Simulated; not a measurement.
# BeNa− (triplet): one geometry, many settings at distance Be1–Na2 = 3.138 Å

Aim: run BeNa− (triplet) at one geometry under a spread of methods and options, and see what each costs and gives.

The runs use an electronic-structure code, Gaussian basis; the settings change from run to run.

46 further runs of the same task are left out: 22 for a known fault of the program, 18 that didn't finish, 6 set aside as unsound or not needed.

## 1. What is computed

The geometry derives from a PBE0/def2-TZVPD stationary point (not a proven minimum). One bond is set to the value named and the two fragments are kept rigid.

2 atoms, charge -1, spin multiplicity 3.

Atoms are counted from 1 here; the program's logs count them from 0.

No contacts short enough for the rule that draws bonds.

## 2. CCSDT(Q)/B on UHF/cc-pVDZ

The input, in.yaml:

```yaml
crystal:
  periodic: [false, false, false]
  atoms:
    - {symbol: Be, position_ang: [0.000000, 0.000000, 0.000000]}
    - {symbol: Na, position_ang: [0.000000, 0.000000, 3.138000]}
basis:
  gaussian: {orbitals: cc-pVDZ}
total_charge: -1
magnetization: {spin_polarized: true, initial_magnetization: 2}
correlation: {method: ccsdt_q_b, electrons: outside_noble_gas}
scf: {lower_state_search: full}
```

Run with:

```sh
$ dft run in.yaml --threads 1 --pin off --events-out ev --progress --plain --max-ram 2393MiB
```

Output, shortened:

```text
Functional definition: HF
  name "HF"
  cite "Fock, Z. Phys. 61, 126 (1930) doi:10.1007/BF01340294"
  parent pbe
[...]
569 factors; integrals over basis functions are off by at most 1.5e-7 eV
[...]
mean field -4800.60147138 eV, -176.4188501085 hartree, gradient 4.3e-6 eV, S^2 2.105061; 30 other end points of the search recorded, 0 dependent functions left out
determinant -4800.60147138 eV, -176.4188501085 hartree, with singles and doubles -4801.93202694 eV, -176.4677471236 hartree
determinant -4800.59235654 eV, -176.4185151446 hartree, with singles and doubles -4801.92654480 eV, -176.4675456588 hartree
determinant -4800.50409456 eV, -176.4152715765 hartree, with singles and doubles -4801.95145905 eV, -176.4684612406 hartree
determinant -4799.76288174 eV, -176.3880325078 hartree, with singles and doubles -4800.18561602 eV, -176.4035677062 hartree
determinant -4799.48259536 eV, -176.3777321733 hartree, with singles and doubles -4801.09839054 eV, -176.4371115509 hartree
determinant -4799.28372604 eV, -176.3704238606 hartree, with singles and doubles -4800.82402718 eV, -176.4270288834 hartree
determinant -4799.24672729 eV, -176.3690641817 hartree, with singles and doubles -4800.68612927 eV, -176.4219612287 hartree
determinant -4798.73609423 eV, -176.3502987630 hartree, with singles and doubles -4800.41053206 eV, -176.4118332180 hartree
determinant -4798.69851940 eV, -176.3489179133 hartree, with singles and doubles -4799.90218228 eV, -176.3931517081 hartree
determinant -4798.62982820 eV, -176.3463935583 hartree, with singles and doubles -4799.79160578 eV, -176.3890880968 hartree
determinant -4798.40631651 eV, -176.3381796551 hartree, with singles and doubles -4799.03886743 eV, -176.3614254726 hartree
determinant -4798.00674615 eV, -176.3234957152 hartree, with singles and doubles -4799.35065293 eV, -176.3728833785 hartree
determinant -4797.87414829 eV, -176.3186228336 hartree, with singles and doubles -4799.42563906 eV, -176.3756390681 hartree
determinant -4797.78756013 eV, -176.3154407775 hartree, with singles and doubles -4799.24668842 eV, -176.3690627532 hartree
determinant -4800.60147138 eV, -176.4188501085 hartree, with singles and doubles -4801.95243459 eV, -176.4684970911 hartree
determinant -4800.59235654 eV, -176.4185151446 hartree, with singles and doubles -4801.92711403 eV, -176.4675665774 hartree
determinant -4800.50409456 eV, -176.4152715765 hartree, with singles and doubles -4801.96148866 eV, -176.4688298220 hartree
6 core orbitals not correlated: weight in the atoms' cores, before any rotation towards them, 1.000 or more for the frozen orbitals, at most 0.000 for the correlated occupied ones
reference -4800.50409456 eV, -176.4152715765 hartree; 3, 1 occupied and 23, 25 virtual orbitals, 569 factors
second order -0.81865122 eV of doubles, -0.00000000 eV of singles
cycle   1  -1.09262484 eV  change   -2.7e-1 eV  update   8.9e-2
[...]
cycle  23  -1.55160274 eV  change    1.3e-7 eV  update   4.5e-7
perturbative correction -0.00190128 eV, -0.0000698706 hartree
Total energy: -4802.05759857 eV, -176.4723617959 hartree
```

Run time: 8.5 s. Hardware: 1 thread of Arm Neoverse V1, shared host.

From the report: ⟨S²⟩ of the determinant 2.194 (pure triplet: 2.00); correlation -1.5535 eV; T1 0.101; largest double amplitude 0.15.

## 3. CCSDT(Q)/B on UHF/def2-SVP

The input, in.yaml:

```yaml
crystal:
  periodic: [false, false, false]
  atoms:
    - {symbol: Be, position_ang: [0.000000, 0.000000, 0.000000]}
    - {symbol: Na, position_ang: [0.000000, 0.000000, 3.138000]}
basis:
  gaussian: {orbitals: def2-SVP}
total_charge: -1
magnetization: {spin_polarized: true, initial_magnetization: 2}
correlation: {method: ccsdt_q_b, electrons: valence}
scf: {lower_state_search: full}
```

Same command.

Output, shortened:

```text
Functional definition: HF
  name "HF"
  cite "Fock, Z. Phys. 61, 126 (1930) doi:10.1007/BF01340294"
  parent pbe
[...]
411 factors; integrals over basis functions are off by at most 1.1e-7 eV
[...]
mean field -4798.36047860 eV, -176.3364951431 hartree, gradient 1.1e-8 eV, S^2 2.012185; 23 other end points of the search recorded, 0 dependent functions left out
determinant -4798.36047860 eV, -176.3364951431 hartree, with singles and doubles -4799.47231856 eV, -176.3773545077 hartree
determinant -4798.23931217 eV, -176.3320423589 hartree, with singles and doubles -4799.38868939 eV, -176.3742811927 hartree
determinant -4797.69560180 eV, -176.3120613711 hartree, with singles and doubles -4798.01864228 eV, -176.3239328898 hartree
determinant -4796.53413045 eV, -176.2693780866 hartree, with singles and doubles -4798.01365361 eV, -176.3237495597 hartree
[...]
determinant -4795.53099123 eV, -176.2325134002 hartree, with singles and doubles -4797.10418123 eV, -176.2903270661 hartree
determinant -4798.36047860 eV, -176.3364951431 hartree, with singles and doubles -4799.47189881 eV, -176.3773390824 hartree
determinant -4798.23931217 eV, -176.3320423589 hartree, with singles and doubles -4799.39788255 eV, -176.3746190348 hartree
1 core orbitals not correlated: weight in the atoms' cores, before any rotation towards them, 1.000 or more for the frozen orbitals, at most 0.000 for the correlated occupied ones
reference -4798.36047860 eV, -176.3364951431 hartree; 8, 6 occupied and 15, 17 virtual orbitals, 411 factors
second order -0.64941088 eV of doubles, -0.00000000 eV of singles
cycle   1  -0.89314038 eV  change   -2.4e-1 eV  update   7.5e-2
[...]
cycle  16  -1.14300169 eV  change   -3.0e-7 eV  update   1.4e-6
perturbative correction -0.00036951 eV, -0.0000135791 hartree
Total energy: -4799.50384980 eV, -176.3785132597 hartree
```

It took 11 s on 1 thread of Arm Neoverse V1, shared host.

From the report: ⟨S²⟩ of the determinant 2.012 (pure triplet: 2.00); correlation -1.1434 eV; T1 0.012; largest double amplitude 0.10.

## 4. BCCD(T) on UHF/cc-pVTZ

The input, in.yaml:

```yaml
crystal:
  periodic: [false, false, false]
  atoms:
    - {symbol: Be, position_ang: [0.000000, 0.000000, 0.000000]}
    - {symbol: Na, position_ang: [0.000000, 0.000000, 3.138000]}
basis:
  gaussian: {orbitals: cc-pVTZ}
total_charge: -1
magnetization: {spin_polarized: true, initial_magnetization: 2}
hamiltonian: {pseudopotentials: {relativity: scalar}}
correlation: {method: bccd_t, electrons: outside_noble_gas}
accuracy: high
```

Same command.

Output, shortened:

```text
Functional definition: HF
  name "HF"
  cite "Fock, Z. Phys. 61, 126 (1930) doi:10.1007/BF01340294"
  parent pbe
[...]
820 factors; integrals over basis functions are off by at most 3.7e-9 eV
[...]
mean field -4806.11691916 eV, -176.6215390759 hartree, gradient 2.9e-8 eV, S^2 2.116935; 22 other end points of the search recorded, 0 dependent functions left out
determinant -4806.11691916 eV, -176.6215390759 hartree, with singles and doubles -4807.59091423 eV, -176.6757073958 hartree
determinant -4806.10646668 eV, -176.6211549544 hartree, with singles and doubles -4807.59597591 eV, -176.6758934090 hartree
determinant -4806.03646661 eV, -176.6185824996 hartree, with singles and doubles -4807.59197253 eV, -176.6757462877 hartree
determinant -4805.00092162 eV, -176.5805269230 hartree, with singles and doubles -4806.46982534 eV, -176.6345081389 hartree
[...]
determinant -4806.11691916 eV, -176.6215390759 hartree, with singles and doubles -4807.56636213 eV, -176.6748051228 hartree
determinant -4806.10646668 eV, -176.6211549544 hartree, with singles and doubles -4807.54665639 eV, -176.6740809503 hartree
determinant -4806.03646661 eV, -176.6185824996 hartree, with singles and doubles -4807.57020656 eV, -176.6749464030 hartree
6 core orbitals not correlated: weight in the atoms' cores, before any rotation towards them, 1.000 or more for the frozen orbitals, at most 0.000 for the correlated occupied ones
reference -4806.03646661 eV, -176.6185824996 hartree; 3, 1 occupied and 55, 57 virtual orbitals, 820 factors
second order -0.91348811 eV of doubles, -0.00000000 eV of singles
cycle   1  -1.56630737 eV  change   -3.3e-2 eV  update   2.6e-2
[...]
cycle  48  -1.53571881 eV  change   3.1e-11 eV  update  4.8e-10
perturbative correction -0.07774173 eV, -0.0028569558 hartree
Total energy: -4807.64992715 eV, -176.6778760807 hartree
Relativity: scalar
```

Run time: 29 s. Hardware: 1 thread of Arm Neoverse V1, shared host; peak memory 0.33 GiB.

From the report: ⟨S²⟩ of the determinant 2.220 (pure triplet: 2.00); correlation -1.6135 eV; largest double amplitude 0.09.

## 5. CCSDT/6-31G*

The input, in.yaml:

```yaml
crystal:
  periodic: [false, false, false]
  atoms:
    - {symbol: Be, position_ang: [0.000000, 0.000000, 0.000000]}
    - {symbol: Na, position_ang: [0.000000, 0.000000, 3.138000]}
basis:
  gaussian: {orbitals: "6-31G*"}
total_charge: -1
magnetization: {spin_polarized: true, initial_magnetization: 2}
hamiltonian: {xc: {name: r2SCAN}}
correlation: {method: ccsdt, electrons: outside_noble_gas}
output: {forces: true}
```

Same command.

Output, shortened:

```text
Functional definition: r2SCAN
  name "r2SCAN"
  cite "Furness, Kaplan, Ning, Perdew & Sun, J. Phys. Chem. Lett. 11, 8208 (2020) doi:10.1021/acs.jpclett.0c02405"
  cite "Furness, Kaplan, Ning, Perdew & Sun, J. Phys. Chem. Lett. 11, 9248 (2020) doi:10.1021/acs.jpclett.0c03077"
  parent r2scan
[...]
527 factors; integrals over basis functions are off by at most 1.0e-7 eV
[...]
mean field -4813.56631382 eV, -176.8952992804 hartree, gradient 9.3e-6 eV, S^2 2.059705; 15 other end points of the search recorded, 0 dependent functions left out
6 core orbitals not correlated: weight in the atoms' cores, before any rotation towards them, 1.000 or more for the frozen orbitals, at most 0.000 for the correlated occupied ones
reference -4799.72875980 eV, -176.3867785498 hartree; 3, 1 occupied and 25, 27 virtual orbitals, 527 factors
second order -0.96613715 eV of doubles, -0.06725416 eV of singles
cycle   1  -1.27702224 eV  change   -2.4e-1 eV  update   8.6e-2
[...]
cycle  26  -1.63372629 eV  change   -2.4e-9 eV  update   5.1e-8
[...]
Total energy: -4801.36248610 eV, -176.4468168837 hartree
Atom 0 at     0.000000     0.000000     0.000000 Å, force    -0.000000    -0.000000     0.240690 eV/Å
Atom 1 at     0.000000     0.000000     3.138000 Å, force     0.000000     0.000000    -0.240690 eV/Å
Dipole moment:     0.000000     0.000000    -0.232538 e Å
```

Run time: 33 s. Hardware: 1 thread of Arm Neoverse V1, shared host.

From the report: ⟨S²⟩ of the determinant 2.060 (pure triplet: 2.00); correlation -1.6337 eV; T1 0.068; largest double amplitude 0.16. The orbitals are Kohn-Sham ones, so correlation energy and T1 don't compare with those on Hartree-Fock orbitals.

## 6. CCSDT(Q)/B on ROHF/6-31G

The input, in.yaml:

```yaml
crystal:
  periodic: [false, false, false]
  atoms:
    - {symbol: Be, position_ang: [0.000000, 0.000000, 0.000000]}
    - {symbol: Na, position_ang: [0.000000, 0.000000, 3.138000]}
basis:
  gaussian: {orbitals: 6-31G}
total_charge: -1
magnetization: {spin_polarized: false, initial_magnetization: 2}
correlation: {method: ccsdt_q_b, electrons: all, diis_vectors: 2}
```

Same command.

Output, shortened:

```text
Functional definition: HF
  name "HF"
  cite "Fock, Z. Phys. 61, 126 (1930) doi:10.1007/BF01340294"
  parent pbe
[...]
436 factors; integrals over basis functions are off by at most 1.9e-7 eV
[...]
mean field -4799.86750937 eV, -176.3918775022 hartree, gradient 6.8e-6 eV, S^2 2.000000; 18 other end points of the search recorded, 0 dependent functions left out
[...]
determinant -4799.86750937 eV, -176.3918775022 hartree, with singles and doubles -4801.01242192 eV, -176.4339522625 hartree
determinant -4799.82152006 eV, -176.3901874265 hartree, with singles and doubles -4801.24044463 eV, -176.4423319423 hartree
determinant -4798.43783196 eV, -176.3393378267 hartree, with singles and doubles -4799.87282970 eV, -176.3920730210 hartree
determinant -4798.30919393 eV, -176.3346104660 hartree, with singles and doubles -4799.87108231 eV, -176.3920088055 hartree
[...]
determinant -4797.44221611 eV, -176.3027496190 hartree, with singles and doubles -4799.30868874 eV, -176.3713412229 hartree
determinant -4797.17841290 eV, -176.2930550298 hartree, with singles and doubles -4798.37186335 eV, -176.3369135248 hartree
determinant -4796.86755735 eV, -176.2816312988 hartree, with singles and doubles -4798.47738183 eV, -176.3407912576 hartree
determinant -4799.86750937 eV, -176.3918775022 hartree, with singles and doubles -4801.01229830 eV, -176.4339477196 hartree
determinant -4799.82152006 eV, -176.3901874265 hartree, with singles and doubles -4801.23989899 eV, -176.4423118907 hartree
[...]
reference -4799.82152006 eV, -176.3901874265 hartree; 9, 7 occupied and 13, 15 virtual orbitals, 436 factors
second order -0.82082845 eV of doubles, -0.00280389 eV of singles
cycle   1  -1.13766126 eV  change   -3.1e-1 eV  update   9.1e-2
[...]
cycle  32  -1.46432320 eV  change   -2.3e-7 eV  update   1.9e-6
perturbative correction -0.00018530 eV, -0.0000068098 hartree
Total energy: -4801.28602857 eV, -176.4440071214 hartree
```

Wall time 13 s (1 thread of Arm Neoverse V1, shared host); peak memory 0.27 GiB.

From the report: correlation -1.4645 eV; T1 0.017; largest double amplitude 0.14.

## 7. CCSD(T) on ROHF/x2c-TZVPPall

The input, in.yaml:

```yaml
crystal:
  periodic: [false, false, false]
  atoms:
    - {symbol: Be, position_ang: [0.000000, 0.000000, 0.000000]}
    - {symbol: Na, position_ang: [0.000000, 0.000000, 3.138000]}
basis:
  gaussian: {orbitals: x2c-TZVPPall, point_charges: [{charge: -1.00, position_ang: [3.909, 0.713, 0.022]}]}
total_charge: -1
magnetization: {spin_polarized: false, initial_magnetization: 2}
correlation: {method: ccsd_t, electrons: all}
output: {forces: true}
```

The command is unchanged.

Output, shortened:

```text
Functional definition: HF
  name "HF"
  cite "Fock, Z. Phys. 61, 126 (1930) doi:10.1007/BF01340294"
  parent pbe
[...]
450 factors; integrals over basis functions are off by at most 4.9e-4 eV
[...]
mean field -4803.84020278 eV, -176.5378712923 hartree, gradient 5.7e-6 eV, S^2 2.000000; 29 other end points of the search recorded, 0 dependent functions left out
[...]
determinant -4803.84020278 eV, -176.5378712923 hartree, with singles and doubles -4810.74126960 eV, -176.7914808204 hartree
determinant -4803.77534766 eV, -176.5354879104 hartree, with singles and doubles -4810.71477421 eV, -176.7905071325 hartree
determinant -4803.48337515 eV, -176.5247581188 hartree, with singles and doubles -4810.42931001 eV, -176.7800165166 hartree
determinant -4801.89283747 eV, -176.4663069371 hartree, with singles and doubles -4808.92194061 eV, -176.7246217130 hartree
[...]
determinant -4803.84020278 eV, -176.5378712923 hartree, with singles and doubles -4810.74081258 eV, -176.7914640251 hartree
determinant -4803.77534766 eV, -176.5354879104 hartree, with singles and doubles -4810.71213181 eV, -176.7904100262 hartree
determinant -4803.48337515 eV, -176.5247581188 hartree, with singles and doubles -4810.42601673 eV, -176.7798954911 hartree
reference -4803.84020278 eV, -176.5378712923 hartree; 9, 7 occupied and 42, 44 virtual orbitals, 450 factors
second order -6.17308804 eV of doubles, -0.04345387 eV of singles
cycle   1  -6.90060947 eV  change    3.3e-7 eV  update   2.2e-6
[...]
cycle  11  -6.90060927 eV  change   -3.5e-8 eV  update   7.2e-8
perturbative correction -0.10995484 eV, -0.0040407657 hartree
[...]
Total energy: -4810.85076688 eV, -176.7955047712 hartree
Relativity: scalar
Atom 0 at     0.000000     0.000000     0.000000 Å, force    -0.218327    -0.039823     0.087957 eV/Å
Atom 1 at     0.000000     0.000000     3.138000 Å, force    -0.015513    -0.002830    -0.076820 eV/Å
Dipole moment:     0.841270     0.153449    -0.389793 e Å
```

Run time: 36 s. Hardware: 1 thread of Arm Neoverse V1, shared host.

From the report: correlation -7.0106 eV; T1 0.020; largest double amplitude 0.12.

## 8. All runs side by side

```csv
level,correlated,functions,energy (eV),time
CCSDT(Q)/B on UHF/cc-pVDZ,outside noble gas,32,-4802.0576,8.5 s
CCSDT(Q)/B on UHF/def2-SVP,valence,24,-4799.5038,11 s
BCCD(T) on UHF/cc-pVTZ (relativity set),outside noble gas,64,-4807.6499,29 s
CCSDT/6-31G* (on r2SCAN orbitals),outside noble gas,34,-4801.3625,33 s
CCSDT(Q)/B on ROHF/6-31G,all,22,-4801.2860,13 s
CCSD(T) on ROHF/x2c-TZVPPall (beside a point charge),all,51,-4810.8508,36 s
```

## 9. Summary of results

```
quantity                                                       value
    runs                                                           6
quickest                            CCSDT(Q)/B on UHF/cc-pVDZ, 8.5 s
 slowest  CCSD(T) on ROHF/x2c-TZVPPall (beside a point charge), 36 s
```

What this shows: Total energies in different bases, with other cores or another treatment of relativity can't be set against each other. CCSD(T) on ROHF/x2c-TZVPPall (beside a point charge) took 4 times as long as CCSDT(Q)/B on UHF/cc-pVDZ; the jobs differ in more than the method.
